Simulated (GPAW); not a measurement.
Write an ASE script for GPAW 26.7.0 that does the following.

* Task: single point
* Functional: PBE
* Potentials or basis: GPAW PAW data sets (gpaw-data 1.2.1)
* Cutoff: 800 eV
* Basis: pw
* k mesh: 8 × 7 × 5
* Occupations: fermi-dirac, width 0.05 eV
* Spin: collinear spin, ferromagnetic start
* Starting moments: [2.0, 0.0, 0.0, 0.0, 0.0] μB
* Maxiter: 150

Crystal: MgVO2F.

```xyz
5
Lattice="3.7104 0.0000 0.0000 -0.0001 4.0016 0.0000 -1.8307 -1.7613 5.0950" Properties=species:S:1:pos:R:3 pbc="T T T"
V     1.7647    2.1766    4.9363
Mg    1.7402    1.8987    1.0678
F     1.7681    1.9229    2.9987
O     1.7400   -0.1128    0.5549
O     3.5959    1.8752    0.2573
```

The cell comes from a database or a generator and needn't be the stable form of this composition.

These files were run (other wordings do the same):

run.py

```python
from ase import Atoms
from ase.dft.bandgap import bandgap
from ase.io import write
from ase.units import GPa
from gpaw import GPAW, PW

atoms = Atoms(['V', 'Mg', 'F', 'O', 'O'],
              cell=[[3.7104319389, 0.0, 0.0],
                    [-0.0000794527, 4.0016113601, 0.0],
                    [-1.8306827813, -1.7612726186, 5.0949562457]],
              scaled_positions=[[0.953657, 0.970366, 0.968865],
                                [0.572428, 0.566734, 0.209589],
                                [0.766921, 0.73958, 0.588555],
                                [0.522698, 0.019749, 0.108913],
                                [0.994049, 0.490825, 0.050498]],
              pbc=True)
atoms.set_initial_magnetic_moments([2.0, 0.0, 0.0, 0.0, 0.0])

calc = GPAW(mode=PW(800),
            xc='PBE',
            kpts={'size': (8, 7, 5), 'gamma': True},
            occupations={'name': 'fermi-dirac', 'width': 0.05},
            nbands=37,
            convergence={'density': 1e-05, 'energy': 1e-05},
            maxiter=150,
            txt='gpaw.txt')
atoms.calc = calc
energy = atoms.get_potential_energy()
forces = atoms.get_forces()
stress = atoms.get_stress()
calc.write('gs.gpw')
write('result.traj', atoms)
print(f'Energy: {energy:.6f} eV')
print('Forces (eV/A):')
print(forces.round(4))
print('Stress (GPa):', (stress / GPa).round(3))
print('Moments:', calc.get_magnetic_moments().round(3))
print('Fermi level:', round(calc.get_fermi_level(), 4), 'eV')
print(f'Gap: {bandgap(calc)[0]:.4f} eV, direct: {bandgap(calc, direct=True)[0]:.4f} eV')
```

Potentials or basis: GPAW PAW data sets (gpaw-data 1.2.1), pw.

Launch:

```bash
$ OMP_NUM_THREADS=1 python run.py
```

Results of the run:

```yaml
Pressure: -3.1 GPa
Largest_force: 0.349 eV/Å
Band_gap_on_the_k_mesh: none (metal or under the smearing width)
Net_moment: 2.00 μB per cell
Site_moments: V +1.82; Mg +0.00; F +0.02; O -0.03, -0.00 μB
```

Caveat: semilocal functionals often make such compounds metallic where correlation or magnetic order opens a gap, which also shifts bond lengths.

It took 20 min on 1 thread of Arm Neoverse V1, with other jobs on the host, peak memory 1.1 GiB.
